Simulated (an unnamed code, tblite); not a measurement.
# CoF₂H₈O₄: spin-state energies by level

Is the quartet the ground state of CoF₂H₈O₄? Other spin states are computed and compared level by level.

The runs use the unnamed code, Gaussian basis; as each input shows.

Plan: doublet, relaxed (GFN1-xTB, GFN2-xTB, PBE0-D4/def2-TZVP, PBE-D4/def2-TZVP, r2SCAN-D4/def2-TZVP, HSE06-D4/def2-TZVP, BHLYP-D4/def2-TZVP, LDA/def2-TZVP, BLYP-D4/def2-TZVP, B3LYP-D4/def2-TZVP, PBE+10HF/def2-SVP, PBE+15HF/def2-SVP, PBE+40HF/def2-SVP, HF/STO-3G, MP2/def2-TZVP); the quartet's energies come from earlier runs.

## (1) The relaxed structure

The geometry is that of the quartet, from an earlier relaxation (r2SCAN-D4/def2-SVP).

15 atoms, charge 0, spin multiplicity 4.

Atoms are counted from 1 here; the program's logs count them from 0.

Bond lengths: Co1–F2 1.971 Å, Co1–F3 1.971 Å, Co1–O4 2.180 Å, Co1–O7 2.180 Å, Co1–O10 2.148 Å, Co1–O13 2.148 Å, O4–H5 0.967 Å, O4–H6 1.001 Å, O7–H8 1.001 Å, O7–H9 0.967 Å, O10–H11 0.993 Å, O10–H12 0.969 Å, O13–H14 0.969 Å, O13–H15 0.993 Å. Angles: F2–Co1–F3 179.9°, F2–Co1–O4 72.5°, F2–Co1–O7 107.6°, F2–Co1–O10 105.9°, F2–Co1–O13 74.1°, F3–Co1–O4 107.4°, F3–Co1–O7 72.5°, F3–Co1–O10 74.1°, F3–Co1–O13 105.9°, O4–Co1–O7 179.8°, O4–Co1–O10 83.4°, O4–Co1–O13 96.8°, O7–Co1–O10 96.4°, O7–Co1–O13 83.4°, O10–Co1–O13 179.8°, Co1–O4–H5 114.0°, Co1–O4–H6 76.8°, H5–O4–H6 105.5° and more.

No spin-orbit coupling is included.

## (2) Relaxing the doublet

File in.yaml:

```yaml
crystal:
  periodic: [false, false, false]
  atoms:
    - {symbol: Co, position_ang: [0.000464, -0.001695, 0.000072]}
    - {symbol: F, position_ang: [0.560895, -0.730231, 1.743159]}
    - {symbol: F, position_ang: [-0.557449, 0.727176, -1.743822]}
    - {symbol: O, position_ang: [2.169482, 0.177703, 0.118558]}
    - {symbol: H, position_ang: [2.647654, -0.501756, -0.376637]}
    - {symbol: H, position_ang: [1.927665, -0.247172, 0.992028]}
    - {symbol: O, position_ang: [-2.169532, -0.173712, -0.119132]}
    - {symbol: H, position_ang: [-1.925154, 0.248050, -0.993454]}
    - {symbol: H, position_ang: [-2.642312, 0.510851, 0.374349]}
    - {symbol: O, position_ang: [0.061031, 2.135543, 0.207079]}
    - {symbol: H, position_ang: [-0.147496, 2.051178, -0.760347]}
    - {symbol: H, position_ang: [1.010134, 2.330014, 0.240681]}
    - {symbol: O, position_ang: [-0.065729, -2.138591, -0.205987]}
    - {symbol: H, position_ang: [-1.015128, -2.331820, -0.237353]}
    - {symbol: H, position_ang: [0.145493, -2.055508, 0.760806]}
basis:
  gaussian: {orbitals: def2-SVP}
magnetization: {spin_polarized: true, initial_magnetization: 1}
hamiltonian: {xc: r2scan, dispersion: d4}
scf: {lower_state_search: "off"}
output: {orbitals: {seedname: orbitals}}
relax: {f_tol: 0.02, max_steps: 100}
```

Started as:

```console
$ dft run in.yaml --threads 4 --pin off --events-out ev --progress --plain --max-ram 8704MiB
```

What it wrote (excerpt; [...] marks lines left out):

```text
Functional definition: r2SCAN
  name "r2SCAN"
  cite "Furness, Kaplan, Ning, Perdew & Sun, J. Phys. Chem. Lett. 11, 8208 (2020) doi:10.1021/acs.jpclett.0c02405"
  cite "Furness, Kaplan, Ning, Perdew & Sun, J. Phys. Chem. Lett. 11, 9248 (2020) doi:10.1021/acs.jpclett.0c03077"
  parent r2scan
[...]
1718 factors; their error is unknown
[...]
mean field -51360.93762081 eV, -1887.4796438710 hartree, gradient 6.1e-6 eV, S^2 1.475084; 0 other end points of the search recorded, 0 dependent functions left out
[...]
reference -51360.93765323 eV, -1887.4796450624 hartree; 43, 42 occupied and 112, 113 virtual orbitals, 1718 factors
relax step   1: F+E_penalty+E_count = -51361.01042064 eV  Δ(F+E_penalty+E_count) = +0.000e0 eV  max|allowed force component| = 5.083e-1 eV/Å  Δτ_max = 0.0000 Å  (72 SCF iters, accepted)
[...]
relax step   4: F+E_penalty+E_count = -51361.07004746 eV  Δ(F+E_penalty+E_count) = -2.751e-3 eV  max|allowed force component| = 5.261e-2 eV/Å  Δτ_max = 0.0144 Å  (48 SCF iters, accepted)
[...]
relax step   5: F+E_penalty+E_count = -51361.07107663 eV  Δ(F+E_penalty+E_count) = -1.029e-3 eV  max|allowed force component| = 1.245e-2 eV/Å  Δτ_max = 0.0130 Å  (48 SCF iters, accepted)
Total energy: -51361.07110954 eV, -1887.4845494911 hartree
Atom 0 at     0.000295    -0.000601     0.000057 Å, force     0.000100     0.003957     0.002610 eV/Å
Atom 1 at     0.502322    -0.647327     1.713903 Å, force     0.004375    -0.006013    -0.010053 eV/Å
Atom 2 at    -0.501771     0.646398    -1.713658 Å, force    -0.004719     0.002807     0.007149 eV/Å
Atom 3 at     2.178480     0.209505     0.105114 Å, force     0.010965    -0.010958    -0.003271 eV/Å
Atom 4 at     2.639125    -0.476057    -0.397889 Å, force     0.001205     0.003605    -0.001732 eV/Å
Atom 5 at     1.945694    -0.209778     0.976130 Å, force    -0.005139     0.010007     0.008993 eV/Å
Atom 6 at    -2.178620    -0.208130    -0.103940 Å, force    -0.008758     0.003021     0.001044 eV/Å
Atom 7 at    -1.945300     0.207464    -0.976512 Å, force     0.004629    -0.003409    -0.007395 eV/Å
Atom 8 at    -2.637534     0.480277     0.396716 Å, force    -0.000902    -0.002645     0.001873 eV/Å
Atom 9 at     0.074330     2.104206     0.218488 Å, force    -0.004104    -0.011127    -0.011191 eV/Å
Atom 10 at    -0.107315     2.047425    -0.752174 Å, force     0.000912     0.005107     0.002119 eV/Å
Atom 11 at     1.030577     2.257769     0.272998 Å, force     0.001840    -0.004526     0.002494 eV/Å
Atom 12 at    -0.074955    -2.105143    -0.218276 Å, force     0.001245     0.012448     0.008967 eV/Å
Atom 13 at    -1.031402    -2.257221    -0.273413 Å, force    -0.002149     0.002324    -0.001657 eV/Å
Atom 14 at     0.106092    -2.048757     0.752457 Å, force     0.000501    -0.004597     0.000049 eV/Å
Dipole moment:     0.000527     0.000037    -0.001397 e Å
Checks for a lower state left out: stability, starts, cluster_reference, orbital_swaps, neighbouring_geometries, increment
```

It took 41 s on 4 threads of Arm Neoverse V1, shared host.

Step by step:

```tsv
step	energy from step 1 (eV)	largest force component (eV/Å)
1	0.0000	0.5083
2	-0.0346	0.3203
3	-0.0569	0.0934
4	-0.0596	0.0526
5	-0.0607	0.0124
```

Close pairs (by a distance rule), those that changed most:

```tsv
bond	before (Å)	after (Å)	change (Å)
Co1–F3	1.971	1.899	-0.071
Co1–F2	1.971	1.899	-0.071
Co1–O10	2.148	2.117	-0.031
Co1–O13	2.148	2.117	-0.031
Co1–O7	2.180	2.191	+0.011
Co1–O4	2.180	2.191	+0.011
O7–H8	1.001	0.994	-0.007
O4–H6	1.001	0.994	-0.007
```

## (3) Doublet, first pass, PBE-D4/def2-SVP

start.molden holds the orbitals of an earlier run on this state, given as this run's starting guess.

File in.yaml:

```yaml
crystal:
  periodic: [false, false, false]
  atoms:
    - {symbol: Co, position_ang: [0.000295, -0.000601, 0.000057]}
    - {symbol: F, position_ang: [0.502322, -0.647327, 1.713903]}
    - {symbol: F, position_ang: [-0.501771, 0.646398, -1.713658]}
    - {symbol: O, position_ang: [2.178480, 0.209505, 0.105114]}
    - {symbol: H, position_ang: [2.639125, -0.476057, -0.397889]}
    - {symbol: H, position_ang: [1.945694, -0.209778, 0.976130]}
    - {symbol: O, position_ang: [-2.178620, -0.208130, -0.103940]}
    - {symbol: H, position_ang: [-1.945300, 0.207464, -0.976512]}
    - {symbol: H, position_ang: [-2.637534, 0.480277, 0.396716]}
    - {symbol: O, position_ang: [0.074330, 2.104206, 0.218488]}
    - {symbol: H, position_ang: [-0.107315, 2.047425, -0.752174]}
    - {symbol: H, position_ang: [1.030577, 2.257769, 0.272998]}
    - {symbol: O, position_ang: [-0.074955, -2.105143, -0.218276]}
    - {symbol: H, position_ang: [-1.031402, -2.257221, -0.273413]}
    - {symbol: H, position_ang: [0.106092, -2.048757, 0.752457]}
basis:
  gaussian: {orbitals: def2-SVP, initial_orbitals: start.molden}
magnetization: {spin_polarized: true, initial_magnetization: 1}
hamiltonian: {xc: pbe, dispersion: d4}
output: {orbitals: {seedname: orbitals}}
```

Same command.

What it wrote (excerpt; [...] marks lines left out):

```text
Functional definition: PBE
  name "PBE"
  cite "Perdew, Burke & Ernzerhof, Phys. Rev. Lett. 77, 3865 (1996) doi:10.1103/PhysRevLett.77.3865"
  parent pbe
[...]
1718 factors; their error is unknown
[...]
mean field -51346.76066669 eV, -1886.9586504164 hartree, gradient 7.6e-6 eV, S^2 1.209040; 11 other end points of the search recorded, 0 dependent functions left out
reference -51346.76074160 eV, -1886.9586531694 hartree; 43, 42 occupied and 112, 113 virtual orbitals, 1718 factors
Total energy: -51347.03446882 eV, -1886.9687124592 hartree
```

Wall time 34 s (4 threads of Arm Neoverse V1, shared host).

From the report: HOMO -3.55 eV, LUMO -2.70 eV (over both spins); ⟨S²⟩ 1.209 (pure: 0.75). Doubts: spin contamination.

## (4) Doublet, GFN1-xTB

Tight binding, by tblite at 300 K electronic temperature and without a spin-polarisation term:

```python
tblite.interface.Calculator('GFN1-xTB', numbers, positions, charge=0, uhf=1).singlepoint()
```

Energy -1004.9819 eV.

## (5) Doublet, GFN2-xTB

Tight binding, by tblite at 300 K electronic temperature and without a spin-polarisation term:

```python
tblite.interface.Calculator('GFN2-xTB', numbers, positions, charge=0, uhf=1).singlepoint()
```

Energy -912.8301 eV.

## (6) Doublet, PBE0-D4/def2-TZVP

Edit in.yaml of step 3 so:

```diff
@@ -19,5 +19,6 @@
 basis:
-  gaussian: {orbitals: def2-SVP, initial_orbitals: start.molden}
+  gaussian: {orbitals: def2-TZVP, initial_orbitals: start.molden}
 magnetization: {spin_polarized: true, initial_magnetization: 1}
-hamiltonian: {xc: pbe, dispersion: d4}
+hamiltonian: {xc: pbe0, dispersion: d4}
+scf: {omitted_lower_state_checks: [starts]}
 output: {orbitals: {seedname: orbitals}}
```

Launched as before.

What it wrote (excerpt; [...] marks lines left out):

```text
Functional definition: PBE0
  name "PBE0"
  cite "Adamo & Barone, J. Chem. Phys. 110, 6158 (1999) doi:10.1063/1.478522"
  cite "Perdew, Burke & Ernzerhof, Phys. Rev. Lett. 77, 3865 (1996) doi:10.1103/PhysRevLett.77.3865"
  parent pbe
[...]
1803 factors; their error is unknown
[...]
mean field -51369.08808989 eV, -1887.7791680848 hartree, gradient 9.2e-6 eV, S^2 1.379696; 0 other end points of the search recorded, 0 dependent functions left out
reference -51369.08812053 eV, -1887.7791692109 hartree; 43, 42 occupied and 236, 237 virtual orbitals, 1803 factors
Total energy: -51369.32084152 eV, -1887.7877215497 hartree
Checks for a lower state left out: starts
```

Run time: 47 s. Hardware: 4 threads of Arm Neoverse V1, shared host; peak memory 1.9 GiB.

Report: HOMO -7.47 eV, LUMO -1.68 eV (over both spins); ⟨S²⟩ 1.380 (pure: 0.75). Doubts: spin contamination.

## (7) Doublet, PBE-D4/def2-TZVP

Edit in.yaml of step 6 so:

```diff
@@ -21,3 +21,3 @@
 magnetization: {spin_polarized: true, initial_magnetization: 1}
-hamiltonian: {xc: pbe0, dispersion: d4}
+hamiltonian: {xc: pbe, dispersion: d4}
 scf: {omitted_lower_state_checks: [starts]}
```

Launched as before.

What it wrote:

```text
Functional definition: PBE
  name "PBE"
  cite "Perdew, Burke & Ernzerhof, Phys. Rev. Lett. 77, 3865 (1996) doi:10.1103/PhysRevLett.77.3865"
  parent pbe
  parameter kappa = 0.804
  parameter beta = 0.06672455060314922
  exchange = pbe_x(kappa = kappa, mu = beta*pi^2/3)
  correlation = pbe_c(beta = beta)
these checks for a lower state are left out or cut short: starts
1722 factors; their error is unknown
mean field evaluation 1: about -51368.7625 eV, gradient 1.1e1 eV
mean field evaluation 2: about -51369.1914 eV, gradient 8.0e-1 eV
mean field evaluation 4: about -51369.1693 eV, gradient 4.1e-1 eV
mean field evaluation 8: about -51369.1703 eV, gradient 1.6e-3 eV
mean field evaluation 16: about -51369.1703 eV, gradient 2.5e-6 eV
mean field -51369.17027980 eV, -1887.7821885086 hartree, gradient 2.5e-6 eV, S^2 1.164495; 0 other end points of the search recorded, 0 dependent functions left out
reference -51369.17032359 eV, -1887.7821901178 hartree; 43, 42 occupied and 236, 237 virtual orbitals, 1722 factors
Total energy: -51369.44405081 eV, -1887.7922494076 hartree
Checks for a lower state left out: starts
```

It took 20 s on 4 threads of Arm Neoverse V1, shared host; peak memory 1.1 GiB.

HOMO -4.38 eV, LUMO -3.48 eV (over both spins); ⟨S²⟩ 1.164 (pure: 0.75). Doubts: spin contamination.

## (8) Doublet, r2SCAN-D4/def2-TZVP

Edit in.yaml of step 7 so:

```diff
@@ -21,3 +21,3 @@
 magnetization: {spin_polarized: true, initial_magnetization: 1}
-hamiltonian: {xc: pbe, dispersion: d4}
+hamiltonian: {xc: r2scan, dispersion: d4}
 scf: {omitted_lower_state_checks: [starts]}
```

The command is unchanged.

What it wrote:

```text
Functional definition: r2SCAN
  name "r2SCAN"
  cite "Furness, Kaplan, Ning, Perdew & Sun, J. Phys. Chem. Lett. 11, 8208 (2020) doi:10.1021/acs.jpclett.0c02405"
  cite "Furness, Kaplan, Ning, Perdew & Sun, J. Phys. Chem. Lett. 11, 9248 (2020) doi:10.1021/acs.jpclett.0c03077"
  parent r2scan
  parameter k0 = 0.174
  parameter k1 = 0.065
  parameter a1 = 4.9479
  exchange = r2scan_x(k0 = k0, k1 = k1, a1 = a1)
  correlation = r2scan_c
these checks for a lower state are left out or cut short: starts
1722 factors; their error is unknown
mean field evaluation 1: about -51383.1677 eV, gradient 5.3e0 eV
mean field evaluation 2: about -51383.2682 eV, gradient 2.4e-1 eV
mean field evaluation 4: about -51383.2377 eV, gradient 2.7e-2 eV
mean field evaluation 8: about -51383.2377 eV, gradient 1.8e-5 eV
mean field -51383.23773988 eV, -1888.2991581310 hartree, gradient 1.4e-5 eV, S^2 1.375669; 0 other end points of the search recorded, 0 dependent functions left out
reference -51383.23775337 eV, -1888.2991586268 hartree; 43, 42 occupied and 236, 237 virtual orbitals, 1722 factors
Total energy: -51383.31117036 eV, -1888.3018566515 hartree
Checks for a lower state left out: starts
```

Wall time 43 s (4 threads of Arm Neoverse V1, shared host); peak memory 1.1 GiB.

From the report: HOMO -5.16 eV, LUMO -3.16 eV (over both spins); ⟨S²⟩ 1.376 (pure: 0.75). Doubts: spin contamination.

## (9) Doublet, HSE06-D4/def2-TZVP

Edit in.yaml of step 8 so:

```diff
@@ -21,3 +21,3 @@
 magnetization: {spin_polarized: true, initial_magnetization: 1}
-hamiltonian: {xc: r2scan, dispersion: d4}
+hamiltonian: {xc: hse06, dispersion: d4}
 scf: {omitted_lower_state_checks: [starts]}
```

Launched as before.

What it wrote (excerpt; [...] marks lines left out):

```text
Functional definition: HSE06
  name "HSE06"
  cite "Heyd, Scuseria & Ernzerhof, J. Chem. Phys. 118, 8207 (2003) doi:10.1063/1.1564060"
  cite "Krukau, Vydrov, Izmaylov & Scuseria, J. Chem. Phys. 125, 224106 (2006) doi:10.1063/1.2404663"
  cite "Heyd & Scuseria, J. Chem. Phys. 120, 7274 (2004) doi:10.1063/1.1668634"
  cite "Ernzerhof & Perdew, J. Chem. Phys. 109, 3313 (1998) doi:10.1063/1.476928"
  cite "Perdew, Burke & Ernzerhof, Phys. Rev. Lett. 77, 3865 (1996) doi:10.1103/PhysRevLett.77.3865"
  parent pbe
[...]
  # The whole range is PBE's own exchange, as in plane waves. The composition of these papers is wPBEh.
[...]
1803 factors; their error is unknown
121 factors; integrals over basis functions are off by at most 2.6e-7 eV
[...]
mean field -51368.32710682 eV, -1887.7512024729 hartree, gradient 8.1e-6 eV, S^2 1.380037; 0 other end points of the search recorded, 0 dependent functions left out
reference -51368.32714770 eV, -1887.7512039752 hartree; 43, 42 occupied and 236, 237 virtual orbitals, 1803 factors
Total energy: -51368.54328437 eV, -1887.7591468512 hartree
Checks for a lower state left out: starts
```

Run time: 47 s. Hardware: 4 threads of Arm Neoverse V1, shared host; peak memory 2 GiB.

Report: HOMO -7.04 eV, LUMO -2.07 eV (over both spins); ⟨S²⟩ 1.380 (pure: 0.75). Doubts: spin contamination.

## (10) Doublet, BHLYP-D4/def2-TZVP

Edit in.yaml of step 9 so:

```diff
@@ -21,3 +21,3 @@
 magnetization: {spin_polarized: true, initial_magnetization: 1}
-hamiltonian: {xc: hse06, dispersion: d4}
+hamiltonian: {xc: {name: BHLYP}, dispersion: d4}
 scf: {omitted_lower_state_checks: [starts]}
```

Same command.

What it wrote:

```text
Functional definition: BHLYP
  name "BHLYP"
  cite "Becke, J. Chem. Phys. 98, 1372 (1993) doi:10.1063/1.464304"
  cite "Becke, Phys. Rev. A 38, 3098 (1988) doi:10.1103/PhysRevA.38.3098"
  cite "Lee, Yang & Parr, Phys. Rev. B 37, 785 (1988) doi:10.1103/PhysRevB.37.785"
  parameter a = 0.5
  exchange = (1 - a)*b88_x + a*exact_x
  correlation = lyp_c
these checks for a lower state are left out or cut short: starts
1996 factors; their error is unknown
mean field evaluation 1: about -51381.3292 eV, gradient 8.6e0 eV
mean field evaluation 2: about -51381.6222 eV, gradient 4.7e-1 eV
mean field evaluation 4: about -51381.9917 eV, gradient 3.9e-1 eV
mean field evaluation 8: about -51381.9920 eV, gradient 1.1e-4 eV
mean field -51381.99201821 eV, -1888.2533787043 hartree, gradient 7.8e-6 eV, S^2 1.438009; 0 other end points of the search recorded, 0 dependent functions left out
reference -51381.99219493 eV, -1888.2533851986 hartree; 43, 42 occupied and 236, 237 virtual orbitals, 1996 factors
Total energy: -51382.30913062 eV, -1888.2650323704 hartree
Checks for a lower state left out: starts
```

It took 54 s on 4 threads of Arm Neoverse V1, shared host; peak memory 2 GiB.

From the report: HOMO -9.92 eV, LUMO 0.30 eV (over both spins); ⟨S²⟩ 1.438 (pure: 0.75). Doubts: spin contamination.

## (11) Doublet, LDA/def2-TZVP

Edit in.yaml of step 10 so:

```diff
@@ -21,3 +21,3 @@
 magnetization: {spin_polarized: true, initial_magnetization: 1}
-hamiltonian: {xc: {name: BHLYP}, dispersion: d4}
+hamiltonian: {xc: lda}
 scf: {omitted_lower_state_checks: [starts]}
```

The command is unchanged.

What it wrote:

```text
Functional definition: SPW92
  name "SPW92"
  cite "Dirac, Proc. Camb. Phil. Soc. 26, 376 (1930) doi:10.1017/S0305004100016108"
  cite "Slater, Phys. Rev. 81, 385 (1951) doi:10.1103/PhysRev.81.385"
  cite "Perdew & Wang, Phys. Rev. B 45, 13244 (1992) doi:10.1103/PhysRevB.45.13244"
  exchange = slater_x
  correlation = pw_c
these checks for a lower state are left out or cut short: starts
1722 factors; their error is unknown
mean field evaluation 1: about -51224.9384 eV, gradient 4.4e1 eV
mean field evaluation 2: about -51226.0327 eV, gradient 2.0e0 eV
mean field evaluation 4: about -51226.1268 eV, gradient 4.9e-1 eV
mean field evaluation 8: about -51226.1414 eV, gradient 8.9e-3 eV
mean field evaluation 16: about -51226.1414 eV, gradient 1.0e-5 eV
mean field -51226.14142651 eV, -1882.5259750986 hartree, gradient 4.3e-6 eV, S^2 0.914815; 0 other end points of the search recorded, 0 dependent functions left out
reference -51226.14146623 eV, -1882.5259765581 hartree; 43, 42 occupied and 236, 237 virtual orbitals, 1722 factors
Total energy: -51226.14146623 eV, -1882.5259765581 hartree
Checks for a lower state left out: starts
```

Run time: 11 s. Hardware: 4 threads of Arm Neoverse V1, shared host; peak memory 1 GiB.

HOMO -4.36 eV, LUMO -3.96 eV (over both spins); ⟨S²⟩ 0.915 (pure: 0.75). Doubts: spin contamination.

## (12) Doublet, BLYP-D4/def2-TZVP

Edit in.yaml of step 11 so:

```diff
@@ -21,3 +21,3 @@
 magnetization: {spin_polarized: true, initial_magnetization: 1}
-hamiltonian: {xc: lda}
+hamiltonian: {xc: {name: BLYP}, dispersion: d4}
 scf: {omitted_lower_state_checks: [starts]}
```

The command is unchanged.

What it wrote (excerpt; [...] marks lines left out):

```text
Functional definition: BLYP
  name "BLYP"
  cite "Becke, Phys. Rev. A 38, 3098 (1988) doi:10.1103/PhysRevA.38.3098"
  cite "Lee, Yang & Parr, Phys. Rev. B 37, 785 (1988) doi:10.1103/PhysRevB.37.785"
[...]
1722 factors; their error is unknown
[...]
mean field -51389.65289216 eV, -1888.5349106291 hartree, gradient 6.7e-6 eV, S^2 1.069263; 0 other end points of the search recorded, 0 dependent functions left out
reference -51389.65326069 eV, -1888.5349241724 hartree; 43, 42 occupied and 236, 237 virtual orbitals, 1722 factors
Total energy: -51390.24391729 eV, -1888.5566304020 hartree
Checks for a lower state left out: starts
```

Run time: 21 s. Hardware: 4 threads of Arm Neoverse V1, shared host; peak memory 1.1 GiB.

From the report: HOMO -4.35 eV, LUMO -3.38 eV (over both spins); ⟨S²⟩ 1.069 (pure: 0.75). Doubts: spin contamination.

## (13) Doublet, B3LYP-D4/def2-TZVP

Edit in.yaml of step 12 so:

```diff
@@ -21,3 +21,3 @@
 magnetization: {spin_polarized: true, initial_magnetization: 1}
-hamiltonian: {xc: {name: BLYP}, dispersion: d4}
+hamiltonian: {xc: {name: B3LYP}, dispersion: d4}
 scf: {omitted_lower_state_checks: [starts]}
```

Launched as before.

What it wrote (excerpt; [...] marks lines left out):

```text
Functional definition: B3LYP
  name "B3LYP"
  cite "Stephens, Devlin, Chabalowski & Frisch, J. Phys. Chem. 98, 11623 (1994) doi:10.1021/j100096a001"
  cite "Becke, Phys. Rev. A 38, 3098 (1988) doi:10.1103/PhysRevA.38.3098"
  cite "Lee, Yang & Parr, Phys. Rev. B 37, 785 (1988) doi:10.1103/PhysRevB.37.785"
  cite "Vosko, Wilk & Nusair, Can. J. Phys. 58, 1200 (1980) doi:10.1139/p80-159"
[...]
1788 factors; their error is unknown
[...]
mean field -51390.80412576 eV, -1888.5772176836 hartree, gradient 1.0e-5 eV, S^2 1.256932; 0 other end points of the search recorded, 0 dependent functions left out
reference -51390.80439368 eV, -1888.5772275292 hartree; 43, 42 occupied and 236, 237 virtual orbitals, 1788 factors
Total energy: -51391.23706173 eV, -1888.5931277872 hartree
Checks for a lower state left out: starts
```

Run time: 46 s. Hardware: 4 threads of Arm Neoverse V1, shared host; peak memory 1.9 GiB.

HOMO -6.96 eV, LUMO -2.19 eV (over both spins); ⟨S²⟩ 1.257 (pure: 0.75). Doubts: spin contamination.

## (14) Doublet, PBE+10HF/def2-SVP

Edit in.yaml of step 13 so:

```diff
@@ -19,5 +19,5 @@
 basis:
-  gaussian: {orbitals: def2-TZVP, initial_orbitals: start.molden}
+  gaussian: {orbitals: def2-SVP, initial_orbitals: start.molden}
 magnetization: {spin_polarized: true, initial_magnetization: 1}
-hamiltonian: {xc: {name: B3LYP}, dispersion: d4}
+hamiltonian: {xc: {text: "exchange = 0.90*pbe_x + 0.10*exact_x\ncorrelation = pbe_c"}}
 scf: {omitted_lower_state_checks: [starts]}
```

Launched as before.

What it wrote:

```text
Functional definition: unnamed
  exchange = 0.90*pbe_x + 0.10*exact_x
  correlation = pbe_c
these checks for a lower state are left out or cut short: starts
1518 factors; integrals over basis functions are off by at most 1.4e-3 eV
mean field evaluation 1: about -51346.1032 eV, gradient 1.1e1 eV
mean field evaluation 2: about -51346.6853 eV, gradient 4.3e-1 eV
mean field evaluation 4: about -51346.8404 eV, gradient 2.2e-2 eV
mean field evaluation 8: about -51346.8405 eV, gradient 4.4e-5 eV
mean field evaluation 16: about -51346.8405 eV, gradient 1.0e-5 eV
mean field -51346.84048487 eV, -1886.9615836806 hartree, gradient 1.0e-5 eV, S^2 1.294351; 0 other end points of the search recorded, 0 dependent functions left out
reference -51346.84055101 eV, -1886.9615861112 hartree; 43, 42 occupied and 112, 113 virtual orbitals, 1518 factors
Total energy: -51346.84055101 eV, -1886.9615861112 hartree
Checks for a lower state left out: starts
```

It took 10 s on 4 threads of Arm Neoverse V1, shared host.

HOMO -4.91 eV, LUMO -2.11 eV (over both spins); ⟨S²⟩ 1.294 (pure: 0.75). Doubts: spin contamination.

(Part 1 of 2 ends here.)
